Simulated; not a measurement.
# BClHNZn: single points with varied inputs

How do the results and run time of BClHNZn respond when the settings are drawn wide?

Program: an electronic-structure code, Gaussian basis. Level of theory: the settings change from run to run. These are calculated values, not measurements.

## (1) The relaxed structure

An earlier PBE0-D4 in a triple-zeta def2 set relaxation fixed the geometry.

5 atoms, charge 0, spin multiplicity 1.

Atoms are counted from 1 here; the program's logs count them from 0.

Bond lengths: Cl1–B2 1.691 Å, B2–N3 1.234 Å, N3–H5 0.991 Å. Angles: Cl1–B2–N3 179.7°, B2–N3–H5 179.5°.

## (2) wPBEh/cc-pVTZ-DK

This run has atoms shaken by 0.08 Å, finite nuclei, relativity set to none.

in.yaml

```yaml
crystal:
  periodic: [false, false, false]
  atoms:
    - {symbol: Cl, position_ang: [0.253407, -1.406421, 1.657321]}
    - {symbol: B, position_ang: [0.368455, -0.072444, 0.697623]}
    - {symbol: N, position_ang: [0.610770, 0.923071, -0.040735]}
    - {symbol: Zn, position_ang: [-2.112979, -1.160017, -1.501267]}
    - {symbol: H, position_ang: [0.868461, 1.670676, -0.765044]}
basis:
  gaussian: {orbitals: cc-pVTZ-DK, nuclear_model: gaussian}
hamiltonian: {xc: {name: wPBEh}, pseudopotentials: {relativity: none}}
```

On the command line:

```console
$ dft run in.yaml --threads 2 --pin off --events-out ev --progress --plain --max-ram 4352MiB
```

What it wrote:

```text
Functional definition: wPBEh
  name "wPBEh"
  cite "Heyd, Scuseria & Ernzerhof, J. Chem. Phys. 118, 8207 (2003) doi:10.1063/1.1564060"
  cite "Krukau, Vydrov, Izmaylov & Scuseria, J. Chem. Phys. 125, 224106 (2006) doi:10.1063/1.2404663"
  cite "Heyd & Scuseria, J. Chem. Phys. 120, 7274 (2004) doi:10.1063/1.1668634"
  cite "Ernzerhof & Perdew, J. Chem. Phys. 109, 3313 (1998) doi:10.1063/1.476928"
  cite "Perdew, Burke & Ernzerhof, Phys. Rev. Lett. 77, 3865 (1996) doi:10.1103/PhysRevLett.77.3865"
  parent pbe
  parameter a = 0.25
  parameter omega = 0.11/bohr
  exchange = wpbe_x - a*pbe_x_sr(omega) + a*exact_x_sr(omega)
  correlation = pbe_c
1398 factors; their error is unknown
65 factors; integrals over basis functions are off by at most 3.1e-5 eV
mean field evaluation 1: about -62848.2279 eV, gradient 6.8e1 eV
mean field evaluation 2: about -62805.6370 eV, gradient 1.3e2 eV
mean field evaluation 4: about -62856.5698 eV, gradient 1.4e1 eV
mean field evaluation 8: about -62856.9713 eV, gradient 8.4e-2 eV
mean field evaluation 16: about -62857.2162 eV, gradient 9.5e-5 eV
mean field -62857.21621422 eV, -2309.9600897210 hartree, gradient 2.3e-5 eV, S^2 0.000000; 0 other end points of the search recorded, 0 dependent functions left out
reference -62857.21625853 eV, -2309.9600913494 hartree; 30, 30 occupied and 146, 146 virtual orbitals, 1398 factors
WARN: the results are in doubt because the basis set is contracted for relativity, which is off
Total energy: -62857.21625853 eV, -2309.9600913494 hartree
In doubt: the basis set is contracted for relativity, which is off
```

Wall time 3.5 s (2 threads of Arm Neoverse V1, shared host); peak memory 0.38 GiB.

## (3) r2SCAN0/STO-3G

Set apart from the defaults: atoms shaken by 0.03 Å, a grid of angular degree 11, relativity set to none.

in.yaml

```yaml
crystal:
  periodic: [false, false, false]
  atoms:
    - {symbol: Cl, position_ang: [0.185411, -1.450681, 1.622141]}
    - {symbol: B, position_ang: [0.464238, -0.104936, 0.631642]}
    - {symbol: N, position_ang: [0.638547, 0.852184, -0.119950]}
    - {symbol: Zn, position_ang: [-2.241990, -1.090639, -1.564776]}
    - {symbol: H, position_ang: [0.857266, 1.663313, -0.727221]}
basis:
  gaussian: {orbitals: STO-3G, final_grid: {core_spheres: 5, valence_spheres: 4, degree: 11}}
hamiltonian: {xc: {name: r2SCAN0}, pseudopotentials: {relativity: none}}
```

Same command.

What it wrote:

```text
Functional definition: r2SCAN0
  name "r2SCAN0"
  cite "Bursch, Neugebauer, Ehlert & Grimme, J. Chem. Phys. 156, 134105 (2022) doi:10.1063/5.0086040"
  cite "Furness, Kaplan, Ning, Perdew & Sun, J. Phys. Chem. Lett. 11, 8208 (2020) doi:10.1021/acs.jpclett.0c02405"
  cite "Furness, Kaplan, Ning, Perdew & Sun, J. Phys. Chem. Lett. 11, 9248 (2020) doi:10.1021/acs.jpclett.0c03077"
  parent r2scan
  parameter a = 0.25
  parameter k0 = 0.174
  parameter k1 = 0.065
  parameter a1 = 4.9479
  exchange = (1 - a)*r2scan_x(k0 = k0, k1 = k1, a1 = a1) + a*exact_x
  correlation = r2scan_c
394 factors; integrals over basis functions are off by at most 7.4e-5 eV
mean field evaluation 1: about -61376.3876 eV, gradient 2.2e2 eV
mean field evaluation 2: about -61931.3604 eV, gradient 1.3e2 eV
mean field evaluation 4: about -62346.5638 eV, gradient 9.0e1 eV
mean field evaluation 8: about -62346.5638 eV, gradient 9.0e1 eV
mean field evaluation 16: about -62390.4071 eV, gradient 7.0e0 eV
mean field evaluation 32: about -62390.6887 eV, gradient 1.3e0 eV
mean field evaluation 64: about -62390.6851 eV, gradient 2.9e-3 eV
mean field evaluation 96: about -62390.6995 eV, gradient 1.7e-4 eV
mean field evaluation 128: about -62390.6034 eV, gradient 1.3e0 eV
mean field -62390.70035434 eV, -2292.8159480865 hartree, gradient 2.0e-5 eV, S^2 0.000000; 6 other end points of the search recorded, 0 dependent functions left out
reference -62390.70036018 eV, -2292.8159483011 hartree; 30, 30 occupied and 8, 8 virtual orbitals, 394 factors
Total energy: -62390.70036018 eV, -2292.8159483011 hartree
```

Run time: 7.5 s. Hardware: 2 threads of Arm Neoverse V1, shared host.

## (4) PBEsol/def2-TZVP

This run has D3(BJ) with three-body dispersion.

in.yaml

```yaml
crystal:
  periodic: [false, false, false]
  atoms:
    - {symbol: Cl, position_ang: [0.256731, -1.423864, 1.660394]}
    - {symbol: B, position_ang: [0.492986, -0.097637, 0.638170]}
    - {symbol: N, position_ang: [0.671053, 0.872616, -0.103554]}
    - {symbol: Zn, position_ang: [-2.178596, -1.073600, -1.532533]}
    - {symbol: H, position_ang: [0.807626, 1.648785, -0.703878]}
basis:
  gaussian: {orbitals: def2-TZVP}
hamiltonian: {xc: {name: PBEsol}, dispersion: d3bjatm}
output: {forces: true}
```

The command is unchanged.

What it wrote:

```text
Functional definition: PBEsol
  name "PBEsol"
  cite "Perdew et al., Phys. Rev. Lett. 100, 136406 (2008) doi:10.1103/PhysRevLett.100.136406"
  cite "Perdew, Burke & Ernzerhof, Phys. Rev. Lett. 77, 3865 (1996) doi:10.1103/PhysRevLett.77.3865"
  parent pbesol
  exchange = pbesol_x
  correlation = pbesol_c
1084 factors; their error is unknown
mean field evaluation 1: about -63033.2217 eV, gradient 8.7e1 eV
mean field evaluation 2: about -62903.9426 eV, gradient 1.9e2 eV
mean field evaluation 4: about -63045.1988 eV, gradient 2.6e1 eV
mean field evaluation 8: about -63046.7633 eV, gradient 7.0e-1 eV
mean field evaluation 16: about -63046.7501 eV, gradient 3.3e-4 eV
mean field -63046.75013964 eV, -2316.9253330097 hartree, gradient 4.3e-5 eV, S^2 0.000000; 0 other end points of the search recorded, 0 dependent functions left out
the calculation of the forces begins
reference -63046.75018014 eV, -2316.9253344981 hartree; 30, 30 occupied and 123, 123 virtual orbitals, 1084 factors
Total energy: -63046.81119311 eV, -2316.9275766832 hartree
Atom 0 at     0.256731    -1.423864     1.660394 Å, force    -0.008655    -0.050604     0.039445 eV/Å
Atom 1 at     0.492986    -0.097637     0.638170 Å, force    -0.157450    -0.704629     0.505732 eV/Å
Atom 2 at     0.671053     0.872616    -0.103554 Å, force     0.067261     0.331673    -0.246077 eV/Å
Atom 3 at    -2.178596    -1.073600    -1.532533 Å, force     0.027395     0.009879     0.022385 eV/Å
Atom 4 at     0.807626     1.648785    -0.703878 Å, force     0.071450     0.413681    -0.321484 eV/Å
Dipole moment:     0.048595     0.076899    -0.018463 e Å
```

Wall time 2.2 s (2 threads of Arm Neoverse V1, shared host).

Largest force 0.882 eV/Å, dipole 0.45 D.

## (5) B3LYP/def2-TZVPD

This run has charge -1, multiplicity 2, restricted open-shell orbitals, D3(BJ) with three-body dispersion.

in.yaml, as its differences from that of step 4:

```diff
@@ -9,4 +9,6 @@
 basis:
-  gaussian: {orbitals: def2-TZVP}
-hamiltonian: {xc: {name: PBEsol}, dispersion: d3bjatm}
+  gaussian: {orbitals: def2-TZVPD}
+total_charge: -1
+magnetization: {spin_polarized: false, initial_magnetization: 1}
+hamiltonian: {xc: {name: B3LYP}, dispersion: d3bjatm}
 output: {forces: true}
```

Same command.

What it wrote:

```text
Functional definition: B3LYP
  name "B3LYP"
  cite "Stephens, Devlin, Chabalowski & Frisch, J. Phys. Chem. 98, 11623 (1994) doi:10.1021/j100096a001"
  cite "Becke, Phys. Rev. A 38, 3098 (1988) doi:10.1103/PhysRevA.38.3098"
  cite "Lee, Yang & Parr, Phys. Rev. B 37, 785 (1988) doi:10.1103/PhysRevB.37.785"
  cite "Vosko, Wilk & Nusair, Can. J. Phys. 58, 1200 (1980) doi:10.1139/p80-159"
  parameter a0 = 0.2
  parameter ax = 0.72
  parameter ac = 0.81
  exchange = (1 - a0 - ax)*slater_x + ax*b88_x + a0*exact_x
  correlation = (1 - ac)*vwn_rpa_c + ac*lyp_c
1228 factors; their error is unknown
mean field evaluation 1: about -63122.8952 eV, gradient 5.5e1 eV
mean field evaluation 2: about -63095.3142 eV, gradient 1.2e2 eV
mean field evaluation 4: about -63128.7262 eV, gradient 1.1e1 eV
mean field evaluation 8: about -63128.9762 eV, gradient 1.8e-1 eV
mean field evaluation 16: about -63129.0781 eV, gradient 2.6e-2 eV
mean field evaluation 32: about -63122.9946 eV, gradient 5.5e1 eV
mean field evaluation 64: about -63128.9912 eV, gradient 1.7e0 eV
mean field evaluation 96: about -63127.7849 eV, gradient 4.9e0 eV
a density is far from that of the atoms, so the factors are made again for it
1282 factors; integrals over basis functions are off by at most 8.6e-4 eV
mean field -63129.07893883 eV, -2319.9508605754 hartree, gradient 2.1e-7 eV, S^2 0.750000; 0 other end points of the search recorded, 0 dependent functions left out
the calculation of the forces begins
reference -63129.07917088 eV, -2319.9508691030 hartree; 31, 30 occupied and 149, 150 virtual orbitals, 1282 factors
Total energy: -63129.30225893 eV, -2319.9590674378 hartree
Atom 0 at     0.256731    -1.423864     1.660394 Å, force     0.058511    -0.438585     0.497972 eV/Å
Atom 1 at     0.492986    -0.097637     0.638170 Å, force    -0.277295    -0.078287    -0.247861 eV/Å
Atom 2 at     0.671053     0.872616    -0.103554 Å, force     0.255769     0.513112    -0.203178 eV/Å
Atom 3 at    -2.178596    -1.073600    -1.532533 Å, force    -0.033691    -0.000512    -0.038927 eV/Å
Atom 4 at     0.807626     1.648785    -0.703878 Å, force    -0.003293     0.004272    -0.008007 eV/Å
Dipole moment:     0.272972     0.265616     0.059329 e Å
```

Run time: 1.7 min. Hardware: 2 threads of Arm Neoverse V1, shared host; peak memory 0.85 GiB.

Largest force 0.666 eV/Å.

## (6) r2SCANh/6-31G*

Options: D3(BJ) with three-body dispersion.

in.yaml, as its differences from that of step 5:

```diff
@@ -9,6 +9,3 @@
 basis:
-  gaussian: {orbitals: def2-TZVPD}
-total_charge: -1
-magnetization: {spin_polarized: false, initial_magnetization: 1}
-hamiltonian: {xc: {name: B3LYP}, dispersion: d3bjatm}
-output: {forces: true}
+  gaussian: {orbitals: "6-31G*"}
+hamiltonian: {xc: {name: r2SCANh}, dispersion: d3bjatm}
```

Same command.

What it wrote:

```text
Functional definition: r2SCANh
  name "r2SCANh"
  cite "Bursch, Neugebauer, Ehlert & Grimme, J. Chem. Phys. 156, 134105 (2022) doi:10.1063/5.0086040"
  cite "Furness, Kaplan, Ning, Perdew & Sun, J. Phys. Chem. Lett. 11, 8208 (2020) doi:10.1021/acs.jpclett.0c02405"
  cite "Furness, Kaplan, Ning, Perdew & Sun, J. Phys. Chem. Lett. 11, 9248 (2020) doi:10.1021/acs.jpclett.0c03077"
  parent r2scan
  parameter a = 0.1
  parameter k0 = 0.174
  parameter k1 = 0.065
  parameter a1 = 4.9479
  exchange = (1 - a)*r2scan_x(k0 = k0, k1 = k1, a1 = a1) + a*exact_x
  correlation = r2scan_c
803 factors; integrals over basis functions are off by at most 9.7e-4 eV
mean field evaluation 1: about -63105.4792 eV, gradient 5.7e1 eV
mean field evaluation 2: about -63077.5465 eV, gradient 1.1e2 eV
mean field evaluation 4: about -63112.1483 eV, gradient 5.7e0 eV
mean field evaluation 8: about -63112.2622 eV, gradient 3.1e-1 eV
mean field evaluation 16: about -63112.2624 eV, gradient 9.8e-6 eV
mean field -63112.26240513 eV, -2319.3328643607 hartree, gradient 1.2e-5 eV, S^2 0.000000; 0 other end points of the search recorded, 0 dependent functions left out
reference -63112.26241432 eV, -2319.3328646982 hartree; 30, 30 occupied and 57, 57 virtual orbitals, 803 factors
Total energy: -63112.30315711 eV, -2319.3343619681 hartree
```

Run time: 3 s. Hardware: 2 threads of Arm Neoverse V1, shared host.

[end of part 1 of 2]
